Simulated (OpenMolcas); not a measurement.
# Re³⁺ among point charges: CASSCF and CASPT2 levels and susceptibility, part 2 of 2

How does a field of 6 point charges split the states of Re³⁺, and what χT follows?

OpenMolcas 26.06; ANO-RCC-VTZP, DKH2, active space 4 electrons in 5 orbitals (5d), orbitals: per spin and parity. Surroundings: 6 point charges of -0.85 e arranged as a tetragonal octahedron (D4h), 1.88 Å from the ion, with the axial distance 1.824 Å. The steps go on from the part before.

### Step 6. State interaction with spin-orbit coupling

Input file a.inp:

```
&RASSI
NrOfJobIphs=3 5 45 50
1 2 3 4 5
1 2 3 4 5 6 7 8 9 10 11 12 13 14 15 16 17 18 19 20 21 22 23 24 25 26 27
28 29 30 31 32 33 34 35 36 37 38 39 40 41 42 43 44 45
1 2 3 4 5 6 7 8 9 10 11 12 13 14 15 16 17 18 19 20 21 22 23 24 25 26 27
28 29 30 31 32 33 34 35 36 37 38 39 40 41 42 43 44 45 46 47 48 49 50
IphNames
JOB001
JOB002
JOB003
EJob
SpinOrbit
DIPRint=1.0
SOCoupling=1000.0
Subsets=2
Property=9
'ANGMOM' 1 'ANGMOM' 2 'ANGMOM' 3 'MLTPL  1' 1 'MLTPL  1' 2 'MLTPL  1' 3
'AMFI' 1 'AMFI' 2 'AMFI' 3
SOProperty=3
'ANGMOM' 1 'ANGMOM' 2 'ANGMOM' 3
```

The log of the run:

```text
SPIN-FREE ENERGIES:
  (Shifted by EMIN (a.u.) =     -16679.1889527176)

 SF State       Relative EMIN(au)   Rel lowest level(eV)    D:o, cm**(-1)      L_eff

     1             0.0000000000        0.0000000000              0.0000         2.0
     2             0.0069064677        0.1879345593           1515.7944         2.0
     3             0.0431756772        1.1748700285           9475.9658         2.0
     4             0.0431756772        1.1748700285           9475.9658         2.0
     6             0.0457581350        1.2451422861          10042.7498         4.0
     5             0.0459931622        1.2515377006          10094.3323         2.0
     7             0.0481929380        1.3113966507          10577.1273         4.0
     8             0.0481929380        1.3113966507          10577.1273         4.0
     9             0.0779664812        2.1215760355          17111.6647         4.9
    10             0.0811904538        2.2093047985          17819.2449         4.9
    11             0.0816829483        2.2227062549          17927.3350         3.8
    12             0.0816829491        2.2227062781          17927.3351         3.8
    13             0.0834741950        2.2714485604          18320.4682         3.9
    14             0.0835937992        2.2747031582          18346.7183         3.8
    51             0.0842845884        2.2935004888          18498.3290         4.9
    16             0.0866946077        2.3590804546          19027.2671         3.9
    15             0.0866946077        2.3590804546          19027.2671         3.9
    52             0.0867247465        2.3599005741          19033.8818         4.8
    53             0.0867247465        2.3599005741          19033.8818         4.8
    54             0.0879673027        2.3937122520          19306.5913         5.3
    55             0.0904071921        2.4601050233          19842.0852         5.3
    17             0.0926771457        2.5218736084          20340.2824         3.0
    18             0.0937646217        2.5514653377          20578.9558         4.0
    19             0.1065175910        2.8984913094          23377.9090         3.5
    56             0.1097227408        2.9857078797          24081.3581         4.1
    20             0.1101723147        2.9979414089          24180.0282         3.5
    22             0.1157977006        3.1510159581          25414.6577         4.5
    21             0.1157977006        3.1510159581          25414.6577         4.5
    57             0.1159681319        3.1556536302          25452.0630         5.2
    23             0.1167662400        3.1773712561          25627.2275         4.5
    58             0.1173938037        3.1944481354          25764.9618         5.9
    59             0.1194444096        3.2502479652          26215.0178         5.2
    60             0.1194444096        3.2502479652          26215.0178         5.2
    24             0.1224526142        3.3321053815          26875.2424         4.2
    25             0.1224526150        3.3321054036          26875.2425         4.2
    26             0.1228389008        3.3426167751          26960.0225         3.5
    27             0.1241108627        3.3772286219          27239.1858         4.3
    61             0.1248855858        3.3983099127          27409.2179         4.9
    62             0.1248855858        3.3983099127          27409.2179         4.9
    63             0.1263372039        3.4378104523          27727.8113         5.1
Eigenvalues of complex Hamiltonian:
   -----------------------------------
  (Shifted by EMIN (a.u.) =     -16679.1889527176)

 SO State       Relative EMIN(au)   Rel lowest level(eV)    D:o, cm**(-1)     J-value

     1            -0.0261472624        0.0000000000              0.0000         1.4
     2            -0.0165660654        0.2607176506           2102.8297         1.8
     3            -0.0165660654        0.2607176506           2102.8297         1.8
     4            -0.0117799238        0.3909552007           3153.2663         1.4
     5            -0.0085611421        0.4785427120           3859.7073         1.9
     6            -0.0076277840        0.5039406801           4064.5557         2.1
     7            -0.0068398717        0.5253808666           4237.4825         2.1
     8            -0.0023651697        0.6471437089           5219.5660         2.1
     9            -0.0023651698        0.6471437085           5219.5660         2.1
    10             0.0002265506        0.7176680125           5788.3829         2.3
    11             0.0274985768        1.4597776504          11773.9008         2.6
    12             0.0274985768        1.4597776502          11773.9008         2.6
    13             0.0277621290        1.4669492708          11831.7438         2.5
    14             0.0290634085        1.5023588904          12117.3416         2.6
    15             0.0294862219        1.5138642295          12210.1385         2.6
    16             0.0298362790        1.5233897680          12286.9671         2.5
    17             0.0298362791        1.5233897697          12286.9671         2.5
    18             0.0320656195        1.5840532149          12776.2508         3.2
    19             0.0336409576        1.6269203467          13121.9975         3.1
    20             0.0350943231        1.6664684377          13440.9744         2.4
    21             0.0358884861        1.6880787127          13615.2730         2.6
    22             0.0358884861        1.6880787144          13615.2730         2.6
    23             0.0372484995        1.7250865635          13913.7615         3.3
    24             0.0372484996        1.7250865650          13913.7615         3.3
    25             0.0380903238        1.7479937701          14098.5206         2.9
    26             0.0383520309        1.7551151819          14155.9586         2.2
    27             0.0412310008        1.8334559450          14787.8195         2.7
    28             0.0412310010        1.8334559489          14787.8195         2.7
    29             0.0432539695        1.8885037268          15231.8098         3.2
    30             0.0439579916        1.9076611445          15386.3248         3.2
    31             0.0440786737        1.9109450709          15412.8114         2.7
    32             0.0446586015        1.9267257096          15540.0909         3.4
    33             0.0454161918        1.9473407926          15706.3627         3.0
    34             0.0454161919        1.9473407954          15706.3627         3.0
    35             0.0656855899        2.4988992145          20154.9814         2.4
    36             0.0657984068        2.5019691179          20179.7419         3.4
    37             0.0657984068        2.5019691184          20179.7419         3.4
    38             0.0668167240        2.5296789417          20403.2367         3.9
    39             0.0682652838        2.5690962612          20721.1588         3.9
    40             0.0682652841        2.5690962698          20721.1588         3.9
    41             0.0717707429        2.6644846634          21490.5181         3.7
Weights of the five most important spin-orbit-free states for each spin-orbit state.

 SO State  Total energy (au)           Spin-free states, spin, and weights
 -------------------------------------------------------------------------------------------------------
    1        -0.026147       1 2.0  0.3814    2 2.0  0.1820    6 1.0  0.0669    4 2.0  0.0482    3 2.0  0.0482
    2        -0.016566       1 2.0  0.6797    2 2.0  0.0716    4 2.0  0.0679    6 1.0  0.0557    3 2.0  0.0294
    3        -0.016566       1 2.0  0.6797    2 2.0  0.0716    3 2.0  0.0679    6 1.0  0.0557    4 2.0  0.0294
    4        -0.011780       2 2.0  0.7183    5 2.0  0.0910    7 1.0  0.0500    8 1.0  0.0500   12 1.0  0.0176
    5        -0.008561       1 2.0  0.7784    2 2.0  0.1075    4 2.0  0.0240    3 2.0  0.0240    7 1.0  0.0181
    6        -0.007628       1 2.0  0.9110    3 2.0  0.0151    4 2.0  0.0151    8 1.0  0.0113    7 1.0  0.0113
    7        -0.006840       2 2.0  0.4995    1 2.0  0.3543    5 2.0  0.0526    7 1.0  0.0181    8 1.0  0.0181
    8        -0.002365       2 2.0  0.7752    1 2.0  0.1123    8 1.0  0.0282    5 2.0  0.0233    3 2.0  0.0117
    9        -0.002365       2 2.0  0.7752    1 2.0  0.1123    7 1.0  0.0282    5 2.0  0.0233    4 2.0  0.0117
   10         0.000227       2 2.0  0.7957    1 2.0  0.1432   37 1.0  0.0105    3 2.0  0.0068    4 2.0  0.0068
   11         0.027499       3 2.0  0.3195    4 2.0  0.2935    6 1.0  0.1241   14 1.0  0.0469   52 0.0  0.0388
   12         0.027499       4 2.0  0.3195    3 2.0  0.2935    6 1.0  0.1241   14 1.0  0.0469   53 0.0  0.0388
```

These steps took 25 s in all on 1 thread of Arm Neoverse V2, shared host.

States without spin-orbit coupling:

```csv
state,degeneracy,E (cm-1),free-ion L (%)
5A1,1,0,D (100)
5B1,1,1516,D (100)
5E,2,9476,D (100)
3A2,1,10043,H (45)
5B2,1,10094,D (100)
3E,2,10577,H (49)
3A1,1,17112,H (87)
3B1,1,17819,H (92)
3E,2,17927,H (42)
3B2,1,18320,F (52)
3A2,1,18347,H (48)
1B2,1,18498,G (48)
3E,2,19027,F (50)
1E,2,19034,G (52)
1B1,1,19307,I (73)
1A1,1,19842,I (72)
3B1,1,20340,F (95)
3A1,1,20579,G (98)
3A1,1,23378,G (59)
1A1,1,24081,G (41)
3B1,1,24180,G (68)
3E,2,25415,H (59)
1B2,1,25452,I (59)
3A2,1,25627,H (58)
```

With spin-orbit coupling:

```
E (cm-1)  Degeneracy  Label  2S+1               g
     0.0           1     A1     5                
    2103           2      E     5  0.00 0.00 3.31
    3153           1     A2     5                
    3860           1     B1     5                
    4065           1     B2     5                
    4237           1     A1     5                
    5220           2      E     5  0.00 0.00 1.77
    5788           1     B1     5                
   11774           2      E     5  0.00 0.00 3.59
   11832           1     B2     5                
   12117           1     A1     3                
   12210           1     A2     5                
   12287           2      E     5  0.00 0.00 2.46
   12776           1     A1     5                
   13122           1     B1     5                
   13441           1     A1     5                
   13615           2      E     5  0.00 0.00 5.04
   13914           2      E     5  0.00 0.00 0.16
   14099           1     B2     5                
   14156           1     A2     5                
   14788           2      E     3  0.00 0.00 0.13
   15232           1     A2     3                
   15386           1     B1     3                
   15413           1     A1     3
```

The table of states holds 24 of 76 computed; the rest, higher up, is left out. Principal g values are given for doublets only; a zero marks a field direction without first-order Zeeman splitting.

Powder χT (cm³ K/mol): 0.00 at 2 K, 0.00 at 5 K, 0.01 at 10 K, 0.01 at 20 K, 0.04 at 50 K, 0.07 at 100 K, 0.11 at 150 K, 0.15 at 200 K, 0.18 at 250 K, 0.22 at 300 K.

### Step 7. CASPT2: IPEA 0.25, imaginary shift 0.1 (closed shells correlated: 5s 5p)

Input file a.inp:

```
>>> COPY JOB001 $Project.JobIph
&CASPT2
Multistate=5 1 2 3 4 5
NoMult
Frozen=14 16
IPEA=0.25
Imaginary=0.1
MaxIter=60
WThr=0.0 0.3 0.05
PrWF=0.5
NoMix
>>> COPY JOB002 $Project.JobIph
&CASPT2
Multistate=45 1 2 3 4 5 6 7 8 9 10 11 12 13 14 15 16 17 18 19 20 21 22
23 24 25 26 27 28 29 30 31 32 33 34 35 36 37 38 39 40 41 42 43 44 45
NoMult
Frozen=14 16
IPEA=0.25
Imaginary=0.1
MaxIter=60
WThr=0.0 0.3 0.05
PrWF=0.5
NoMix
>>> COPY JOB003 $Project.JobIph
&CASPT2
Multistate=50 1 2 3 4 5 6 7 8 9 10 11 12 13 14 15 16 17 18 19 20 21 22
23 24 25 26 27 28 29 30 31 32 33 34 35 36 37 38 39 40 41 42 43 44 45 46
47 48 49 50
NoMult
Frozen=14 16
IPEA=0.25
Imaginary=0.1
MaxIter=60
WThr=0.0 0.3 0.05
PrWF=0.5
NoMix
```

The log of the run (excerpt; [...] marks lines left out):

```text
[...]
      Active orbitals                            5   0
[...]
      E2 (Variational):          -0.2768461272
      Total energy:          -16679.4657988448
[...]
::    CASPT2 Root  1     Total energy: -16679.46579884
::    CASPT2 Root  2     Total energy: -16679.45902782
[...]
::    CASPT2 Root 27     Total energy: -16679.31225017
::    CASPT2 Root 28     Total energy: -16679.30015111
::    CASPT2 Root 29     Total energy: -16679.29450540
::    CASPT2 Root 30     Total energy: -16679.29450541
```

Time for this run: 29 s (1 thread of Arm Neoverse V2, shared host).

SS-CASPT2: lowest energy less the reference's lowest, -0.2768 hartree; reference weights 0.924 to 0.956.

States without spin-orbit coupling:

```csv
state,degeneracy,E (cm-1),free-ion L (%)
5A1,1,0,D (100)
5B1,1,1486,D (100)
3A2,1,8147,H (45)
3E,2,8671,H (49)
5E,2,9383,D (100)
5B2,1,10176,D (100)
3A1,1,14945,H (87)
3E,2,15020,H (42)
3A2,1,15364,H (48)
3B2,1,15409,F (52)
1B2,1,15662,G (48)
3B1,1,15663,H (92)
1B1,1,16016,I (73)
1E,2,16143,G (52)
3E,2,16266,F (50)
1A1,1,16515,I (72)
3B1,1,16983,F (95)
3A1,1,17545,G (98)
3A1,1,19910,G (59)
1A1,1,20332,G (41)
3B1,1,20919,G (68)
1B2,1,22054,I (59)
1B1,1,22549,I (95)
1E,2,22832,I (61)
```

With spin-orbit coupling:

```tsv
E (cm-1)	Degeneracy	Label	2S+1	g
0	1	A1	5	
2590	2	E	5	0.00 0.00 3.22
3580	1	A2	5	
4540	1	B1	5	
4760	1	B2	5	
4860	1	A1	5	
5860	2	E	5	0.00 0.00 1.75
6470	1	B1	5	
11180	1	B2	3	
11240	2	E	3	0.00 0.00 0.41
11450	1	A1	3	
12140	1	A2	5	
12160	2	E	3	0.00 0.00 1.45
12230	1	B1	3	
12400	1	A1	3	
12950	1	A1	5	
13390	2	E	5	0.00 0.00 1.73
13760	2	E	5	0.00 0.00 0.90
14100	1	B2	5	
14120	1	A2	5	
14440	2	E	5	0.00 0.00 1.58
14770	1	A2	5	
14870	1	B1	3	
15030	1	A1	3
```

Powder χT (cm³ K/mol): 0.00 at 2 K, 0.00 at 5 K, 0.01 at 10 K, 0.01 at 20 K, 0.03 at 50 K, 0.06 at 100 K, 0.08 at 150 K, 0.11 at 200 K, 0.14 at 250 K, 0.17 at 300 K.

### Step 8. The methods side by side

A. CASSCF
B. SS-CASPT2, IPEA 0.25, imaginary shift 0.1 (closed shells correlated: 5s 5p)

```csv
method,ground state,first state of that spin (cm-1),first gap with spin-orbit (cm-1),χT at 300 K
A,5A1,5B1 1516,2102.8,0.22
B,5A1,5B1 1486,2593.4,0.17
```

### Step 9. Summary of results

The summary covers parts 1 to 2.

```
                                            quantity                                                                        value
                                              method  SS-CASPT2, IPEA 0.25, imaginary shift 0.1 (closed shells correlated: 5s 5p)
                              spin-free ground state                                              5A1, 1-fold in its orbital part
first state of the same spin within the active space                                                             5B1 at 1490 cm⁻¹
                                        lowest level                                                                    1-fold A1
                                          next level                                                                  2593.4 cm⁻¹
                                         χT at 300 K                                                               0.17 cm³ K/mol
                           effective moment at 300 K                                                                      1.16 μB
```

Cost by method:

```csv
method,time of its own steps,time with the reference
A. CASSCF,25 s,25 s
"B. SS-CASPT2, IPEA 0.25, imaginary shift 0.1, +5s 5p",29 s,54 s
```

Times are of one thread on a shared host.

The spin-free ground state (5A1) comes to 100 % from free-ion D terms and keeps the highest spin of the shell. χT at 300 K is 0.17, against 3.01 cm³ K/mol for the spin alone, so spin-orbit coupling lowers it. An active space of the d shell alone favours high spin; real ions in strong fields can be low spin. The field of point charges can differ much from that of real complexes. With metal d orbitals alone active, the gaps between spin states are rough; where two lie within a few thousand cm-1, their order is open. This is an electrostatic model: the charges have no orbitals.
